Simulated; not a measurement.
# CH₃Ga (triplet): PBE, r2SCAN, B97M-V, PBE0, B3LYP over vertical spin and charge gaps and displaced geometries, cc-pVDZ, part 2 of 3

Gaussian basis; cc-pVDZ, all electrons in the functionals.

**15. r2SCAN, displaced geometry v2**

File in.yaml:

```yaml
crystal:
  periodic: [false, false, false]
  atoms:
    - {symbol: C, position_ang: [0.138026, 0.078492, 1.616864]}
    - {symbol: Ga, position_ang: [-0.026848, -0.032832, -0.324201]}
    - {symbol: H, position_ang: [0.049772, 1.005091, 2.153083]}
    - {symbol: H, position_ang: [0.132881, -0.868955, 2.292365]}
    - {symbol: H, position_ang: [0.029822, 1.199690, -1.285919]}
basis:
  gaussian: {orbitals: cc-pVDZ}
magnetization: {spin_polarized: true, initial_magnetization: 2}
hamiltonian: {xc: {name: r2SCAN}}
output: {forces: true}
```

Started as:

```
> dft run in.yaml --threads 1 --pin off --events-out ev --progress --plain --max-ram 2393MiB
```

Log:

```text
Functional definition: r2SCAN
  name "r2SCAN"
  cite "Furness, Kaplan, Ning, Perdew & Sun, J. Phys. Chem. Lett. 11, 8208 (2020) doi:10.1021/acs.jpclett.0c02405"
  cite "Furness, Kaplan, Ning, Perdew & Sun, J. Phys. Chem. Lett. 11, 9248 (2020) doi:10.1021/acs.jpclett.0c03077"
  parent r2scan
  parameter k0 = 0.174
  parameter k1 = 0.065
  parameter a1 = 4.9479
  exchange = r2scan_x(k0 = k0, k1 = k1, a1 = a1)
  correlation = r2scan_c
732 factors; their error is unknown
mean field evaluation 1: about -53455.1679 eV, gradient 2.5e1 eV
mean field evaluation 2: about -53445.9539 eV, gradient 4.1e1 eV
mean field evaluation 4: about -53458.8194 eV, gradient 1.2e0 eV
mean field evaluation 8: about -53458.8314 eV, gradient 3.2e-2 eV
mean field evaluation 16: about -53458.8162 eV, gradient 8.6e-5 eV
mean field -53458.81622632 eV, -1964.5752606300 hartree, gradient 8.6e-5 eV, S^2 2.007281; 0 other end points of the search recorded, 0 dependent functions left out
the calculation of the forces begins
reference -53458.81623969 eV, -1964.5752611217 hartree; 21, 19 occupied and 35, 37 virtual orbitals, 732 factors
Total energy: -53458.81623969 eV, -1964.5752611217 hartree
Atom 0 at     0.138026     0.078492     1.616864 Å, force    -0.285022    -2.195578     0.559555 eV/Å
Atom 1 at    -0.026848    -0.032832    -0.324201 Å, force     0.138302    -0.560832    -0.031781 eV/Å
Atom 2 at     0.049772     1.005091     2.153083 Å, force     0.114076     0.805895     0.612294 eV/Å
Atom 3 at     0.132881    -0.868955     2.292365 Å, force     0.074994     1.566885    -1.050417 eV/Å
Atom 4 at     0.029822     1.199690    -1.285919 Å, force    -0.042349     0.383630    -0.089650 eV/Å
Dipole moment:    -0.023053     0.025759     0.205037 e Å
```

Run time: 4 s. Hardware: 1 thread of Arm Neoverse V2, shared host.

From the report: ⟨S²⟩ of the determinant 2.007 (pure triplet: 2.00).

From charge 0, triplet: +0.113 eV.

**16. B97M-V, charge 0, triplet**

File in.yaml:

```yaml
crystal:
  periodic: [false, false, false]
  atoms:
    - {symbol: C, position_ang: [0.000000, 0.082980, 1.625733]}
    - {symbol: Ga, position_ang: [0.000000, -0.036718, -0.326926]}
    - {symbol: H, position_ang: [0.000000, 1.033629, 2.158538]}
    - {symbol: H, position_ang: [0.000000, -0.785147, 2.279606]}
    - {symbol: H, position_ang: [0.000000, 1.302631, -1.195794]}
basis:
  gaussian: {orbitals: cc-pVDZ}
magnetization: {spin_polarized: true, initial_magnetization: 2}
hamiltonian: {xc: {name: B97M-V}}
```

Launched as before.

Log, cut to the lines that bear on the results:

```text
Functional definition: B97M-V
  name "B97M-V"
  cite "Mardirossian & Head-Gordon, J. Chem. Phys. 142, 074111 (2015) doi:10.1063/1.4907719"
  cite "Becke, J. Chem. Phys. 107, 8554 (1997) doi:10.1063/1.475007"
  cite "Vydrov & Van Voorhis, J. Chem. Phys. 133, 244103 (2010) doi:10.1063/1.3521275"
  # Of w^i u^j: cxij and so on, Table III.
[...]
  gx(w, u) = cx00 + cx01*u + cx02*u^2 + (cx10 + cx11*u)*w
[...]
  gos(w, u) = cos00 + cos01*u + cos03*u^3 + cos10*w + cos32*w^3*u^2
[...]
      + integral(e_c_pw_mod_opposite_spin*gos(b97_w_opposite, b97_u_opposite)) + vv10(b, c)
732 factors; their error is unknown
[...]
mean field -53449.73029201 eV, -1964.2413587029 hartree, gradient 1.4e-5 eV, S^2 2.004781; 0 other end points of the search recorded, 0 dependent functions left out
reference -53449.73034373 eV, -1964.2413606035 hartree; 21, 19 occupied and 35, 37 virtual orbitals, 732 factors
Total energy: -53449.73034373 eV, -1964.2413606035 hartree
```

Wall time 8 s (1 thread of Arm Neoverse V2, shared host).

From the report: ⟨S²⟩ of the determinant 2.005 (pure triplet: 2.00).

**17. B97M-V, charge 1, doublet**

Edit in.yaml of step 16 so:

```diff
@@ -10,3 +10,4 @@
   gaussian: {orbitals: cc-pVDZ}
-magnetization: {spin_polarized: true, initial_magnetization: 2}
+total_charge: 1
+magnetization: {spin_polarized: true, initial_magnetization: 1}
 hamiltonian: {xc: {name: B97M-V}}
```

Same command.

Log, cut to the lines that bear on the results:

```text
Functional definition: B97M-V
  name "B97M-V"
  cite "Mardirossian & Head-Gordon, J. Chem. Phys. 142, 074111 (2015) doi:10.1063/1.4907719"
  cite "Becke, J. Chem. Phys. 107, 8554 (1997) doi:10.1063/1.475007"
  cite "Vydrov & Van Voorhis, J. Chem. Phys. 133, 244103 (2010) doi:10.1063/1.3521275"
  # Of w^i u^j: cxij and so on, Table III.
[...]
  gx(w, u) = cx00 + cx01*u + cx02*u^2 + (cx10 + cx11*u)*w
[...]
  gos(w, u) = cos00 + cos01*u + cos03*u^3 + cos10*w + cos32*w^3*u^2
[...]
      + integral(e_c_pw_mod_opposite_spin*gos(b97_w_opposite, b97_u_opposite)) + vv10(b, c)
732 factors; their error is unknown
[...]
mean field -53442.09528051 eV, -1963.9607772056 hartree, gradient 2.8e-5 eV, S^2 0.758343; 5 other end points of the search recorded, 0 dependent functions left out
reference -53442.09533232 eV, -1963.9607791094 hartree; 20, 19 occupied and 36, 37 virtual orbitals, 732 factors
Total energy: -53442.09533232 eV, -1963.9607791094 hartree
```

It took 22 s on 1 thread of Arm Neoverse V2, shared host.

From the report: ⟨S²⟩ of the determinant 0.758 (pure doublet: 0.75).

From charge 0, triplet: +7.635 eV.

**18. B97M-V, charge 1, quartet**

Edit in.yaml of step 17 so:

```diff
@@ -11,3 +11,3 @@
 total_charge: 1
-magnetization: {spin_polarized: true, initial_magnetization: 1}
+magnetization: {spin_polarized: true, initial_magnetization: 3}
 hamiltonian: {xc: {name: B97M-V}}
```

The command is unchanged.

Log, cut to the lines that bear on the results:

```text
Functional definition: B97M-V
  name "B97M-V"
  cite "Mardirossian & Head-Gordon, J. Chem. Phys. 142, 074111 (2015) doi:10.1063/1.4907719"
  cite "Becke, J. Chem. Phys. 107, 8554 (1997) doi:10.1063/1.475007"
  cite "Vydrov & Van Voorhis, J. Chem. Phys. 133, 244103 (2010) doi:10.1063/1.3521275"
  # Of w^i u^j: cxij and so on, Table III.
[...]
  gx(w, u) = cx00 + cx01*u + cx02*u^2 + (cx10 + cx11*u)*w
[...]
  gos(w, u) = cos00 + cos01*u + cos03*u^3 + cos10*w + cos32*w^3*u^2
[...]
      + integral(e_c_pw_mod_opposite_spin*gos(b97_w_opposite, b97_u_opposite)) + vv10(b, c)
732 factors; their error is unknown
[...]
mean field -53439.10352342 eV, -1963.8508321602 hartree, gradient 2.2e-5 eV, S^2 3.760655; 0 other end points of the search recorded, 0 dependent functions left out
reference -53439.10357595 eV, -1963.8508340906 hartree; 21, 18 occupied and 35, 38 virtual orbitals, 732 factors
Total energy: -53439.10357595 eV, -1963.8508340906 hartree
```

It took 7 s on 1 thread of Arm Neoverse V2, shared host.

From the report: ⟨S²⟩ of the determinant 3.761 (pure quartet: 3.75).

From charge 0, triplet: +10.627 eV.

**19. PBE0, charge 0, triplet**

Edit in.yaml of step 18 so:

```diff
@@ -10,4 +10,4 @@
   gaussian: {orbitals: cc-pVDZ}
-total_charge: 1
-magnetization: {spin_polarized: true, initial_magnetization: 3}
-hamiltonian: {xc: {name: B97M-V}}
+magnetization: {spin_polarized: true, initial_magnetization: 2}
+hamiltonian: {xc: {name: PBE0}}
+output: {forces: true, orbitals: {seedname: orbitals}}
```

Launched as before.

Log:

```text
Functional definition: PBE0
  name "PBE0"
  cite "Adamo & Barone, J. Chem. Phys. 110, 6158 (1999) doi:10.1063/1.478522"
  cite "Perdew, Burke & Ernzerhof, Phys. Rev. Lett. 77, 3865 (1996) doi:10.1103/PhysRevLett.77.3865"
  parent pbe
  parameter a = 0.25
  parameter kappa = 0.804
  parameter beta = 0.06672455060314922
  exchange = (1 - a)*pbe_x(kappa = kappa, mu = beta*pi^2/3) + a*exact_x
  correlation = pbe_c(beta = beta)
584 factors; integrals over basis functions are off by at most 1.2e-3 eV
mean field evaluation 1: about -53448.6747 eV, gradient 2.2e1 eV
mean field evaluation 2: about -53445.9815 eV, gradient 2.9e1 eV
mean field evaluation 4: about -53451.5784 eV, gradient 4.8e-1 eV
mean field evaluation 8: about -53451.6323 eV, gradient 5.0e-2 eV
mean field evaluation 16: about -53451.6324 eV, gradient 8.5e-5 eV
mean field -53451.63236243 eV, -1964.3112585017 hartree, gradient 8.5e-5 eV, S^2 2.004869; 0 other end points of the search recorded, 0 dependent functions left out
the calculation of the forces begins
reference -53451.63238977 eV, -1964.3112595064 hartree; 21, 19 occupied and 35, 37 virtual orbitals, 584 factors
Total energy: -53451.63238977 eV, -1964.3112595064 hartree
Atom 0 at     0.000000     0.082980     1.625733 Å, force     0.000000    -0.001703    -0.326299 eV/Å
Atom 1 at     0.000000    -0.036718    -0.326926 Å, force     0.000000    -0.045811    -0.051928 eV/Å
Atom 2 at     0.000000     1.033629     2.158538 Å, force     0.000000     0.326134     0.171262 eV/Å
Atom 3 at     0.000000    -0.785147     2.279606 Å, force    -0.000000    -0.312288     0.219096 eV/Å
Atom 4 at     0.000000     1.302631    -1.195794 Å, force    -0.000000     0.033669    -0.012130 eV/Å
Dipole moment:    -0.000000    -0.017713     0.193033 e Å
```

It took 2.4 s on 1 thread of Arm Neoverse V2, shared host.

From the report: ⟨S²⟩ of the determinant 2.005 (pure triplet: 2.00).

The fields below are evaluated on a grid from the run's orbitals.

Frontier orbitals at PBE0/cc-pVDZ (alpha spin), with the share of their density that lies nearest to each atom:

| orbital | energy (eV) | lies on |
| --- | --- | --- |
| HOMO-1 | -7.23 | C1 70 %; H3, H4 about 9 % each; Ga2 10 % |
| HOMO | -5.39 | Ga2 69 %; H5 18 %; C1 8 % |
| LUMO | -1.16 | Ga2 66 %; H5 17 %; C1 12 % |

ELF in a plane through or near 5 of the atoms.

Ten even steps from '0' (0.00) to '9' (1.00):
```
0000000000110000000000000000
0000000146765310000000000000
0000002488997620000000000000
0000014799998720000000000000
0000015788766520000100000000
0000014665334420025641000000
0000013432332232489996000000
0000014422673255799998100000
0000468723553287799998100000
0003899972341574269985000000
0005999996112672456531000000
0015999999422478985200000000
0003999999410179999500000000
0001799998200179999710000000
0000147774000069999600000000
0000002321000038997300000000
0000000000000001321000000000
0000000000000000000000000000
0000000000000000000000000000
0000000000000000000000000000
```
The map spans 9.8 Å across and 7.3 Å up, centred on the molecule. Atoms in the plane (x, y in Å): C1 (0.8, 0.0), Ga2 (-1.1, 0.7), H3 (1.0, -1.1), H4 (1.6, 0.6), H5 (-2.3, -0.3).

log10 of the density (e/Å³) in the same plane.

Values, 10 rows by 14 columns:
```
-4.0 -4.0 -3.7 -3.2 -2.8 -2.7 -2.7 -3.0 -3.5 -4.0 -4.0 -4.0 -4.0 -4.0
-4.0 -3.9 -3.1 -2.5 -2.1 -1.9 -2.0 -2.4 -2.9 -3.5 -4.0 -4.0 -4.0 -4.0
-4.0 -3.4 -2.6 -1.9 -1.2 -0.9 -1.0 -1.6 -2.1 -2.2 -2.7 -3.5 -4.0 -4.0
-4.0 -3.2 -2.3 -1.4 -0.6  0.5 -0.1 -0.8 -0.9 -0.8 -1.5 -2.8 -4.0 -4.0
-3.9 -2.9 -1.9 -0.9 -0.2  1.8  0.6 -0.1  0.1  0.1 -1.0 -2.4 -3.8 -4.0
-3.8 -2.7 -1.5 -0.3  0.0 -0.2 -0.4  0.1  1.1 -0.3 -1.4 -2.7 -4.0 -4.0
-4.0 -2.9 -1.9 -1.0 -0.8 -1.3 -1.4 -0.6  0.2 -0.7 -2.0 -3.2 -4.0 -4.0
-4.0 -3.4 -2.6 -2.1 -2.0 -2.2 -2.3 -1.4 -0.9 -1.4 -2.5 -3.7 -4.0 -4.0
-4.0 -4.0 -3.5 -3.1 -3.0 -3.1 -3.2 -2.7 -2.3 -2.6 -3.4 -4.0 -4.0 -4.0
-4.0 -4.0 -4.0 -4.0 -4.0 -4.0 -4.0 -4.0 -3.7 -3.9 -4.0 -4.0 -4.0 -4.0
```
The map spans 9.8 Å across and 7.3 Å up, centred on the molecule. Atoms in the plane (x, y in Å): C1 (0.8, 0.0), Ga2 (-1.1, 0.7), H3 (1.0, -1.1), H4 (1.6, 0.6), H5 (-2.3, -0.3).

On the surface of density 0.002 e/bohr³ the electrostatic potential runs from -0.40 to 1.76 V.

The spin density lies nearest to C1 41 %; Ga2 40 %; H5 8 %; H3, H4 about 6 % each.

**20. PBE0, charge 0, singlet**

Edit in.yaml of step 19 so:

```diff
@@ -10,4 +10,4 @@
   gaussian: {orbitals: cc-pVDZ}
-magnetization: {spin_polarized: true, initial_magnetization: 2}
+magnetization: {spin_polarized: true, initial_magnetization: 0}
 hamiltonian: {xc: {name: PBE0}}
-output: {forces: true, orbitals: {seedname: orbitals}}
+output: {orbitals: {seedname: orbitals}}
```

Launched as before.

Log, cut to the lines that bear on the results:

```text
Functional definition: PBE0
  name "PBE0"
  cite "Adamo & Barone, J. Chem. Phys. 110, 6158 (1999) doi:10.1063/1.478522"
  cite "Perdew, Burke & Ernzerhof, Phys. Rev. Lett. 77, 3865 (1996) doi:10.1103/PhysRevLett.77.3865"
  parent pbe
[...]
584 factors; integrals over basis functions are off by at most 1.2e-3 eV
[...]
mean field -53451.54196650 eV, -1964.3079365123 hartree, gradient 2.1e-5 eV, S^2 1.005750; 4 other end points of the search recorded, 0 dependent functions left out
reference -53451.54199305 eV, -1964.3079374882 hartree; 20, 20 occupied and 36, 36 virtual orbitals, 584 factors
Total energy: -53451.54199305 eV, -1964.3079374882 hartree
```

Run time: 7.5 s. Hardware: 1 thread of Arm Neoverse V2, shared host.

From the report: ⟨S²⟩ of the determinant 1.006 (pure singlet: 0.00). The determinant is far from a pure spin state, so its energy mixes those of several spin states (harmless only where they are near-degenerate, as at dissociation).

From charge 0, triplet: +0.090 eV.

**21. PBE0, charge 0, quintet**

Edit in.yaml of step 20 so:

```diff
@@ -10,3 +10,3 @@
   gaussian: {orbitals: cc-pVDZ}
-magnetization: {spin_polarized: true, initial_magnetization: 0}
+magnetization: {spin_polarized: true, initial_magnetization: 4}
 hamiltonian: {xc: {name: PBE0}}
```

Same command.

Log, cut to the lines that bear on the results:

```text
Functional definition: PBE0
  name "PBE0"
  cite "Adamo & Barone, J. Chem. Phys. 110, 6158 (1999) doi:10.1063/1.478522"
  cite "Perdew, Burke & Ernzerhof, Phys. Rev. Lett. 77, 3865 (1996) doi:10.1103/PhysRevLett.77.3865"
  parent pbe
[...]
584 factors; integrals over basis functions are off by at most 1.2e-3 eV
[...]
mean field -53446.53278394 eV, -1964.1238524489 hartree, gradient 4.3e-5 eV, S^2 6.013395; 0 other end points of the search recorded, 0 dependent functions left out
reference -53446.53281236 eV, -1964.1238534930 hartree; 22, 18 occupied and 34, 38 virtual orbitals, 584 factors
Total energy: -53446.53281236 eV, -1964.1238534930 hartree
```

Run time: 2.1 s. Hardware: 1 thread of Arm Neoverse V2, shared host.

From the report: ⟨S²⟩ of the determinant 6.013 (pure quintet: 6.00).

From charge 0, triplet: +5.100 eV.

Orbitals, density, ELF and potential are computed afterwards from the orbital file.

Frontier orbitals at PBE0/cc-pVDZ (alpha spin), with the share of their density that lies nearest to each atom:

| orbital | energy (eV) | lies on |
| --- | --- | --- |
| HOMO | -3.29 | Ga2 67 %; H5 18 %; C1 10 % |
| LUMO | 0.58 | Ga2 32 %; H5 25 %; H3, H4 about 14 % each |

ELF in a plane through or near 5 of the atoms.

Values, 10 rows by 14 columns:
```
0.00 0.00 0.00 0.00 0.01 0.02 0.01 0.00 0.00 0.00 0.00 0.00 0.00 0.00
0.00 0.00 0.00 0.03 0.19 0.34 0.21 0.03 0.00 0.00 0.00 0.00 0.00 0.00
0.00 0.00 0.01 0.15 0.57 0.52 0.44 0.10 0.01 0.10 0.05 0.00 0.00 0.00
0.00 0.00 0.00 0.11 0.24 0.31 0.19 0.16 0.54 0.97 0.92 0.03 0.00 0.00
0.00 0.00 0.04 0.36 0.16 0.59 0.40 0.72 0.78 1.00 0.95 0.09 0.00 0.00
0.00 0.01 0.74 0.99 0.87 0.18 0.25 0.61 0.41 0.61 0.28 0.01 0.00 0.00
0.00 0.01 0.63 0.99 0.96 0.28 0.09 0.78 1.00 0.89 0.05 0.00 0.00 0.00
0.00 0.00 0.05 0.35 0.28 0.02 0.01 0.67 0.98 0.90 0.04 0.00 0.00 0.00
0.00 0.00 0.00 0.00 0.00 0.00 0.00 0.02 0.28 0.07 0.00 0.00 0.00 0.00
0.00 0.00 0.00 0.00 0.00 0.00 0.00 0.00 0.00 0.00 0.00 0.00 0.00 0.00
```
The map spans 9.8 Å across and 7.3 Å up, centred on the molecule. Atoms in the plane (x, y in Å): C1 (0.8, 0.0), Ga2 (-1.1, 0.7), H3 (1.0, -1.1), H4 (1.6, 0.6), H5 (-2.3, -0.3).

On the surface of density 0.002 e/bohr³ the electrostatic potential runs from -1.05 V near Ga2 to 1.58 V near H4.

The spin density lies nearest to Ga2 38 %; C1 33 %; H5 21 %.

**22. PBE0, charge 1, doublet**

Edit in.yaml of step 21 so:

```diff
@@ -10,4 +10,5 @@
   gaussian: {orbitals: cc-pVDZ}
-magnetization: {spin_polarized: true, initial_magnetization: 4}
+total_charge: 1
+magnetization: {spin_polarized: true, initial_magnetization: 1}
 hamiltonian: {xc: {name: PBE0}}
-output: {orbitals: {seedname: orbitals}}
+output: {forces: true, orbitals: {seedname: orbitals}}
```

The command is unchanged.

Log:

```text
Functional definition: PBE0
  name "PBE0"
  cite "Adamo & Barone, J. Chem. Phys. 110, 6158 (1999) doi:10.1063/1.478522"
  cite "Perdew, Burke & Ernzerhof, Phys. Rev. Lett. 77, 3865 (1996) doi:10.1103/PhysRevLett.77.3865"
  parent pbe
  parameter a = 0.25
  parameter kappa = 0.804
  parameter beta = 0.06672455060314922
  exchange = (1 - a)*pbe_x(kappa = kappa, mu = beta*pi^2/3) + a*exact_x
  correlation = pbe_c(beta = beta)
584 factors; integrals over basis functions are off by at most 1.2e-3 eV
mean field evaluation 1: about -53415.0523 eV, gradient 6.1e1 eV
mean field evaluation 2: about -53280.9047 eV, gradient 1.1e2 eV
mean field evaluation 4: about -53443.4976 eV, gradient 6.6e0 eV
mean field evaluation 8: about -53443.9120 eV, gradient 5.9e-1 eV
mean field evaluation 16: about -53443.9227 eV, gradient 6.1e-3 eV
mean field evaluation 32: about -53440.1327 eV, gradient 2.4e-2 eV
mean field -53443.92268901 eV, -1964.0279332292 hartree, gradient 4.4e-5 eV, S^2 0.758662; 2 other end points of the search recorded, 0 dependent functions left out
the calculation of the forces begins
reference -53443.92271600 eV, -1964.0279342212 hartree; 20, 19 occupied and 36, 37 virtual orbitals, 584 factors
Total energy: -53443.92271600 eV, -1964.0279342212 hartree
Atom 0 at     0.000000     0.082980     1.625733 Å, force     0.000000    -1.747280    -0.623151 eV/Å
Atom 1 at     0.000000    -0.036718    -0.326926 Å, force     0.000000     2.397717     1.582177 eV/Å
Atom 2 at     0.000000     1.033629     2.158538 Å, force     0.000000     0.696099    -0.391257 eV/Å
Atom 3 at     0.000000    -0.785147     2.279606 Å, force    -0.000000    -0.320560     0.178189 eV/Å
Atom 4 at     0.000000     1.302631    -1.195794 Å, force    -0.000000    -1.025975    -0.745958 eV/Å
Dipole moment:    -0.000000    -0.206976    -0.087781 e Å
```

Run time: 4.4 s. Hardware: 1 thread of Arm Neoverse V2, shared host.

From the report: ⟨S²⟩ of the determinant 0.759 (pure doublet: 0.75).

From charge 0, triplet: +7.710 eV.

**23. PBE0, charge 1, quartet**

Edit in.yaml of step 22 so:

```diff
@@ -11,3 +11,3 @@
 total_charge: 1
-magnetization: {spin_polarized: true, initial_magnetization: 1}
+magnetization: {spin_polarized: true, initial_magnetization: 3}
 hamiltonian: {xc: {name: PBE0}}
```

The command is unchanged.

Log:

```text
Functional definition: PBE0
  name "PBE0"
  cite "Adamo & Barone, J. Chem. Phys. 110, 6158 (1999) doi:10.1063/1.478522"
  cite "Perdew, Burke & Ernzerhof, Phys. Rev. Lett. 77, 3865 (1996) doi:10.1103/PhysRevLett.77.3865"
  parent pbe
  parameter a = 0.25
  parameter kappa = 0.804
  parameter beta = 0.06672455060314922
  exchange = (1 - a)*pbe_x(kappa = kappa, mu = beta*pi^2/3) + a*exact_x
  correlation = pbe_c(beta = beta)
584 factors; integrals over basis functions are off by at most 1.2e-3 eV
mean field evaluation 1: about -53431.1617 eV, gradient 3.9e1 eV
mean field evaluation 2: about -53398.5639 eV, gradient 6.4e1 eV
mean field evaluation 4: about -53440.9863 eV, gradient 3.0e0 eV
mean field evaluation 8: about -53441.1581 eV, gradient 1.7e-1 eV
mean field evaluation 16: about -53441.1586 eV, gradient 2.1e-4 eV
mean field -53441.15863683 eV, -1963.9263561852 hartree, gradient 7.7e-5 eV, S^2 3.766781; 0 other end points of the search recorded, 0 dependent functions left out
the calculation of the forces begins
reference -53441.15866361 eV, -1963.9263571694 hartree; 21, 18 occupied and 35, 38 virtual orbitals, 584 factors
Total energy: -53441.15866361 eV, -1963.9263571694 hartree
Atom 0 at     0.000000     0.082980     1.625733 Å, force    -0.000000     1.633369     2.269317 eV/Å
Atom 1 at     0.000000    -0.036718    -0.326926 Å, force     0.000000    -2.947334    -1.085928 eV/Å
Atom 2 at     0.000000     1.033629     2.158538 Å, force     0.000000     0.719958    -0.395165 eV/Å
Atom 3 at     0.000000    -0.785147     2.279606 Å, force     0.000000    -1.272755    -0.597008 eV/Å
Atom 4 at     0.000000     1.302631    -1.195794 Å, force     0.000000     1.866763    -0.191216 eV/Å
Dipole moment:    -0.000000     0.260878     0.252354 e Å
```

Wall time 2.3 s (1 thread of Arm Neoverse V2, shared host).

From the report: ⟨S²⟩ of the determinant 3.767 (pure quartet: 3.75).

From charge 0, triplet: +10.474 eV.

Orbitals, density, ELF and potential are computed afterwards from the orbital file.

Frontier orbitals at PBE0/cc-pVDZ (alpha spin), with the share of their density that lies nearest to each atom:

| orbital | energy (eV) | lies on |
| --- | --- | --- |
| HOMO | -12.24 | Ga2 72 %; H5 15 %; C1 9 % |
| LUMO | -7.41 | Ga2 70 %; H5 16 %; C1 11 % |

ELF in a plane through or near 5 of the atoms.

Ten even steps from ' ' (0.00) to '@' (1.00):
```
                                                        
                ..::----..                              
              ..++##%%##++--                            
            --**@@@@@@@@%%++..                          
            ++%%@@%%####**++..        ..                
            ==####++======--..    --****::              
            ::==--::----::::....++@@@@@@%%==            
            ..::::::**##--..--==%%@@@@@@@@##            
          ::====::--++++--::****%%@@@@@@@@##            
        **%%@@@@**::--==..==++--::++@@@@##--            
      ..%%@@@@@@@@++::::::++**::====**==::              
      ..%%@@@@@@@@@@==--::==##%%@@%%++..                
        **@@@@@@@@@@--..  ..%%@@@@@@%%++                
        ::**@@@@@@##..    ..%%@@@@@@@@**                
          ..--==--::        **@@@@@@%%++                
                            --##%%%%++..                
                                ....                    
                                                        
                                                        
                                                        
```
The map spans 9.8 Å across and 7.3 Å up, centred on the molecule. Atoms in the plane (x, y in Å): C1 (0.8, 0.0), Ga2 (-1.1, 0.7), H3 (1.0, -1.1), H4 (1.6, 0.6), H5 (-2.3, -0.3).

On the surface of density 0.002 e/bohr³ the electrostatic potential runs from 5.10 to 7.91 V.

The spin density lies nearest to C1 41 %; Ga2 29 %; H5 20 %.

(Continued in part 3 of 3.)
